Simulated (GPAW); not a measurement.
# HfTaNO3 (Pmm2) in GPAW: reference runs

Reference runs on HfTaNO3: the cell as given.

Everything below comes from runs of GPAW 26.7.0. Logs are shortened: lines on timing, memory, paths and dates and some standing lists are left out, and cuts for length are marked. The log counts tension as positive stress, the text compression.

### 1 Starting point

Symmetry: Pmm2, No. 25, orthorhombic system. Conventional cell: a = 3.523 Å, b = 3.590 Å, c = 5.294 Å, α = 90.00°, β = 90.00°, γ = 90.00°. Ta (site symmetry mm2) has 2 N at 2.00 Å and 2 O at 2.02 Å as nearest neighbours. Hf (site symmetry mm2) is surrounded by 4 O at 2.03 to 2.06 Å. O (site symmetry mm2) is surrounded by 2 Hf at 2.03 Å. O (site symmetry mm2) is surrounded by 2 Hf at 2.06 Å. O (site symmetry mm2) is surrounded by 2 Ta at 2.02 Å. N (site symmetry mm2) has 2 Ta at 2.00 Å as nearest neighbours.

The cell comes from a database or a generator and needn't be the stable form of this composition.

### 2 Single point, PBEsol

Contents of run.py:

```python
from ase import Atoms
from ase.dft.bandgap import bandgap
from ase.io import write
from ase.units import Bohr, GPa
from gpaw import GPAW, PW, setup_paths
from gpaw.elf import elf_from_dft_calculation

setup_paths.insert(0, '.')

atoms = Atoms(['Ta', 'Hf', 'O', 'O', 'O', 'N'],
              cell=[[3.523455, 0.0, 0.0],
                    [0.0, 3.589589, 0.0],
                    [0.0, 0.0, 5.294251]],
              scaled_positions=[[0.5, 0.5, 0.760672],
                                [0.0, 0.0, 0.238067],
                                [0.0, 0.5, 0.059211],
                                [0.5, 0.0, 0.438362],
                                [0.0, 0.5, 0.57461],
                                [0.5, 0.0, 0.929078]],
              pbc=True)

calc = GPAW(mode=PW(800),
            xc='PBEsol',
            kpts={'size': (8, 8, 5), 'gamma': True},
            occupations={'name': 'fermi-dirac', 'width': 0.05},
            nbands=43,
            convergence={'density': 1e-05, 'energy': 1e-05},
            maxiter=150,
            txt='gpaw.txt')
atoms.calc = calc
energy = atoms.get_potential_energy()
forces = atoms.get_forces()
stress = atoms.get_stress()
calc.write('gs.gpw')
write('result.traj', atoms)
print(f'Energy: {energy:.6f} eV')
print('Forces (eV/A):')
print(forces.round(4))
print('Stress (GPa):', (stress / GPa).round(3))
print('Fermi level:', round(calc.get_fermi_level(), 4), 'eV')
print(f'Gap: {bandgap(calc)[0]:.4f} eV, direct: {bandgap(calc, direct=True)[0]:.4f} eV')

# fields on the real-space grid
write('density.cube', atoms, data=calc.get_pseudo_density() * Bohr**3)
write('potential.cube', atoms, data=calc.get_electrostatic_potential())
write('elf.cube', atoms, data=elf_from_dft_calculation(calc).data)
```

Potentials or basis: PAW data sets generated in the run's folder for this functional, pw.

Run with:

```bash
$ gpaw-setup -f PBEsol Hf N O Ta
$ OMP_NUM_THREADS=1 python run.py
```

gpaw.txt:

```text
__  _  _
 | _ |_)|_||  |
 |__||  | ||/\| - 26.7.0

Input parameters:
  mode=PW(ecut=800.0),
  convergence={'density': 1e-05, 'energy': 1e-05},
  kpts=MonkhorstPack(size=(8, 8, 5), gamma=True),
  maxiter=150,
  nbands=43,
  occupations=Occupations(name='fermi-dirac', width=0.05),
  xc=XC(name='PBEsol')

Diagonalizing LCAO Hamiltonian
Converting LCAO to pw mode
   .--------.
  /|        |
 * |  N     |
 | |   Ta   |
 |O|        |
 | |        |
 | |  O     |
 Hf.--------.
 |/        /
 *--------*

Atoms  # Å, Bohr magnetons
|   | symbol |        x |        y |        z |    initial magnetic moments |
|---|--------|----------|----------|----------|-----------------------------|
| 0 |     Ta | 1.761727 | 1.794795 | 4.027188 | ( 0.0000,  0.0000,  0.0000) |
| 1 |     Hf | 0.000000 | 0.000000 | 1.260386 | ( 0.0000,  0.0000,  0.0000) |
| 2 |      O | 0.000000 | 1.794795 | 0.313478 | ( 0.0000,  0.0000,  0.0000) |
| 3 |      O | 1.761727 | 0.000000 | 2.320798 | ( 0.0000,  0.0000,  0.0000) |
| 4 |      O | 0.000000 | 1.794795 | 3.042130 | ( 0.0000,  0.0000,  0.0000) |
| 5 |      N | 1.761727 | 0.000000 | 4.918772 | ( 0.0000,  0.0000,  0.0000) |

Unit cell  # Å
| periodic |        x |        y |        z |  lengths |    angles |
|----------|----------|----------|----------|----------|-----------|
|      yes | 3.523455 | 0.000000 | 0.000000 | 3.523455 | 90.000000 |
|      yes | 0.000000 | 3.589589 | 0.000000 | 3.589589 | 90.000000 |
|      yes | 0.000000 | 0.000000 | 5.294251 | 5.294251 | 90.000000 |

Number of symmetries: 4
Symmetry operations  # r_c * U_cc + t_c -> r_c
|   | kind |            matrix            |
|---|------|------------------------------|
| 0 |  E   |  1, 0, 0,  0, 1, 0,  0, 0, 1 |
| 1 |  σ   |  1, 0, 0,  0,-1, 0,  0, 0, 1 |
| 2 |  σ   | -1, 0, 0,  0, 1, 0,  0, 0, 1 |
| 3 |  C2  | -1, 0, 0,  0,-1, 0,  0, 0, 1 |

BZ-sampling:
  Number of BZ points: 320
  Number of IBZ points: 75

  Monkhorst-Pack size: [8, 8, 5]
  Monkhorst-Pack shift: [0.0625, 0.0625, 0.0]

K-points  # in reciprocal-cell coordinates
|     |                                coordinates |     weight |
|-----|--------------------------------------------|------------|
|   0 | (  0.00000000,   0.00000000,   0.00000000) | 0.00312500 |
|   1 | (  0.00000000,   0.00000000,   0.20000000) | 0.00625000 |
|   2 | (  0.00000000,   0.00000000,   0.40000000) | 0.00625000 |
|   3 | (  0.00000000,   0.12500000,   0.00000000) | 0.00625000 |
|   4 | (  0.00000000,   0.12500000,   0.20000000) | 0.01250000 |
|   5 | (  0.00000000,   0.12500000,   0.40000000) | 0.01250000 |
|   6 | (  0.00000000,   0.25000000,   0.00000000) | 0.00625000 |
|   7 | (  0.00000000,   0.25000000,   0.20000000) | 0.01250000 |
|   8 | (  0.00000000,   0.25000000,   0.40000000) | 0.01250000 |
|   9 | (  0.00000000,   0.37500000,   0.00000000) | 0.00625000 |
| ... |                                            |            |
|  74 | (  0.50000000,   0.50000000,   0.40000000) | 0.00625000 |

Plane wave coefficients: 3469
Cutoff: 800.0 eV

Spin-components: 1 (collinear spins)
Bands:           43
Projectors:      32
Spin-degeneracy: 2
Datatype:        complex128

Parallelization:
  kpt:    1
  domain: 1
  band:   1

Density:
  Valence electrons: 48.0
  Components: 1
  Grid points: [24 24 35]
  Charge: 0.0  # |e|

Potential:
  Grid points: [24 24 35]

species:
  Ta:
    name:    Tantalum
    Z:       73.0
    valence: 13
    core:    60
    charge:  0.0  # [|e|]
    compensation charges:
      type: gauss
      rc: 0.42  # [Å]
      lmax: 2
    cutoffs:
      filter: 2.36  # [Å]
      core: 3.45  # [Å]
    projectors
    | kind |    occ | energy [eV] | rcut [Å] |
    |------|--------|-------------|----------|
    |   5s |  2.000 |     -72.818 |    1.365 |
    |   6s |  2.000 |      -5.457 |    1.365 |
    |   5p |  6.000 |     -39.444 |    1.349 |
    |   6p |  0.000 |      -1.369 |    1.349 |
    |   5d |  3.000 |      -3.632 |    1.307 |
    |    d |        |      23.579 |    1.307 |

    Using partial waves for Ta as LCAO basis

  Hf:
    name:    Hafnium
    Z:       72.0
    valence: 12
    core:    60
    charge:  0.0  # [|e|]
    compensation charges:
      type: gauss
      rc: 0.41  # [Å]
      lmax: 2
    cutoffs:
      filter: 2.36  # [Å]
      core: 4.02  # [Å]
    projectors
    | kind |    occ | energy [eV] | rcut [Å] |
    |------|--------|-------------|----------|
    |   5s |  2.000 |     -66.855 |    1.397 |
    |   6s |  2.000 |      -5.120 |    1.397 |
    |   5p |  6.000 |     -35.615 |    1.307 |
    |   6p |  0.000 |      -1.375 |    1.307 |
    |   5d |  2.000 |      -2.724 |    1.334 |
    |    d |        |      24.487 |    1.334 |

    Using partial waves for Hf as LCAO basis

  O:
    name:    Oxygen
    Z:       8.0
    valence: 6
    core:    2
    charge:  0.0  # [|e|]
    compensation charges:
      type: gauss
      rc: 0.21  # [Å]
      lmax: 2
    cutoffs:
      filter: 1.17  # [Å]
      core: 0.83  # [Å]
    projectors
    | kind |    occ | energy [eV] | rcut [Å] |
    |------|--------|-------------|----------|
    |   2s |  2.000 |     -23.808 |    0.688 |
    |   2p |  4.000 |      -8.972 |    0.598 |
    |    s |        |       3.404 |    0.688 |
    |    p |        |      18.239 |    0.598 |
    |    d |        |       0.000 |    0.619 |

    Using partial waves for O as LCAO basis

  N:
    name:    Nitrogen
    Z:       7.0
    valence: 5
    core:    2
    charge:  0.0  # [|e|]
    compensation charges:
      type: gauss
      rc: 0.18  # [Å]
      lmax: 2
    cutoffs:
      filter: 1.11  # [Å]
      core: 0.96  # [Å]
    projectors
    | kind |    occ | energy [eV] | rcut [Å] |
    |------|--------|-------------|----------|
    |   2s |  2.000 |     -18.455 |    0.603 |
    |   2p |  3.000 |      -7.035 |    0.529 |
    |    s |        |       8.756 |    0.603 |
    |    p |        |      20.177 |    0.529 |
    |    d |        |       0.000 |    0.577 |

    Using partial waves for N as LCAO basis

Reference energy: -841386.386525  # eV

eigensolver:
  PPCG
  Converge bands: occupied
  niter=2

density mixing:
  MSR1-Mixer
  Pratt-step length: 0.05
  Maximum mixing coefficient: 0.75
  Old densities: 10
  SVD Regularization: 0.005
  Good broyden scale: 1.0
  Trust region scale: 1.0
  Backstep threshold: 4.0
  History deletion threshold: 6.0
  Fourier metric: weight=20.0, sigma=0.015

occupation numbers:
  Fermi-Dirac:
    width: 0.0500  # eV

poisson solver:
  ecut: 6400.0  # eV

xc functional:
  name: PBEsol with 2 nearest neighbor stencil

convergence criteria:
- Maximum integral of absolute [dens]ity change: 1e-05 electrons / valence electron
- Maximum [total energy] change in last 3 cyles: 1e-05 eV / valence electron
- Maximum integral of absolute [eigenst]ate change: 4e-08 eV^2 / valence electron
maximum number of iterations: 150

SCF iterations
|iter     | |      energy | eigst |  dens |
|---------|-|-------------|-------|-------|
|iter:   1| |  -67.931838 | +0.18 |       |
|iter:   2| |  -65.419562 | -1.75 | -0.78 |
|iter:   3| |  -59.428251 | -0.84 | -0.84 |
|iter:   4| |  -59.356328 | -2.33 | -1.48 |
|iter:   5| |  -59.346335 | -2.70 | -1.69 |
|iter:   6| |  -59.336921 | -3.19 | -2.00 |
|iter:   7| |  -59.335422 | -4.35 | -2.67 |
|iter:   8| |  -59.335411 | -5.26 | -3.07 |
|iter:   9| |  -59.335400c| -5.88 | -3.46 |
|iter:  10| |  -59.335398c| -6.86 | -3.87 |
|iter:  11| |  -59.335398c| -7.92c| -4.28 |
|iter:  12| |  -59.335398c| -8.00c| -4.97 |
|iter:  13| |  -59.335398c| -8.76c| -5.56c|

Converged in 13 steps
Energy contributions relative to reference atoms: (reference = -841386.386525)

Energy contributions:
  Kinetic:          35.332793
  Coulomb:         -45.022733
  Zero:              0.552990
  External:          0.000000
  Xc:              -50.198448
  Entropy:          -0.000000
  Spinorbit:         0.000000
  ----------------------------
  Free energy:     -59.335398
  Extrapolated:    -59.335398

dipole moment: (-32.584221, -32.050757, -1.306853)  # |e|*Ang

Fermi level: 9.637
Eigenvalues  # (at kpt = [0.000, 0.000, 0.000])
| band index |      eig [eV] | occ [0-2] |
|------------|---------------|-----------|
|          0 |       -59.759 |     2.000 |
|        ... |               |           |
|         16 |         4.653 |     2.000 |
|         17 |         4.835 |     2.000 |
|         18 |         5.510 |     2.000 |
|         19 |         5.918 |     2.000 |
|         20 |         6.612 |     2.000 |
|         21 |         7.210 |     2.000 |
[... 8 lines left out ...]
|         30 |        15.150 |     0.000 |
|         31 |        15.599 |     0.000 |
|        ... |               |           |
|         42 |        25.293 |     0.000 |

Gap: 1.829 eV
Transition (v -> c):
  (s=0, k=12, n=23, [0.00, 0.50, 0.00]) -> (s=0, k=0, n=24, [0.00, 0.00, 0.00])
Direct/indirect transitions are different
Direct gap: 1.955 eV
Transition at: (s=0, k=12, n=23, [0.00, 0.50, 0.00])

Forces  # eV/Ang
|       x |       y |        z |
|---------|---------|----------|
| 0.00000 | 0.00000 |  0.03840 |  # Ta   0
| 0.00000 | 0.00000 | -0.02413 |  # Hf   1
| 0.00000 | 0.00000 | -0.23687 |  # O    2
| 0.00000 | 0.00000 |  0.16174 |  # O    3
| 0.00000 | 0.00000 |  0.17991 |  # O    4
| 0.00000 | 0.00000 | -0.11848 |  # N    5

Stress tensor  # eV/Ang^3
|        x |        y |        z |
|----------|----------|----------|
| 0.045767 | 0.000000 | 0.000000 |
| 0.000000 | 0.041895 | 0.000000 |
| 0.000000 | 0.000000 | 0.043906 |

# Writing to gs.gpw (mode='')
```

It took 3.8 min on 1 thread of Arm Neoverse V2, shared host; peak memory 0.44 GiB.

Results:

* Free energy: -59.3354 eV
* Pressure: -7.0 GPa
* Largest force: 0.237 eV/Å
* Band gap on the k mesh: 1.83 eV, indirect (least direct gap 1.96 eV)

Forces in eV/Å, atoms in the order of the input:
```
Ta   0.000  0.000  0.038
Hf   0.000  0.000 -0.024
O    0.000  0.000 -0.237
O    0.000  0.000  0.162
O    0.000  0.000  0.180
N    0.000  0.000 -0.118
```

Caveat: spin-orbit coupling is left out, which moves the levels of the heavy elements; an odd mesh through Γ misses points on the zone boundary, where band edges often lie.
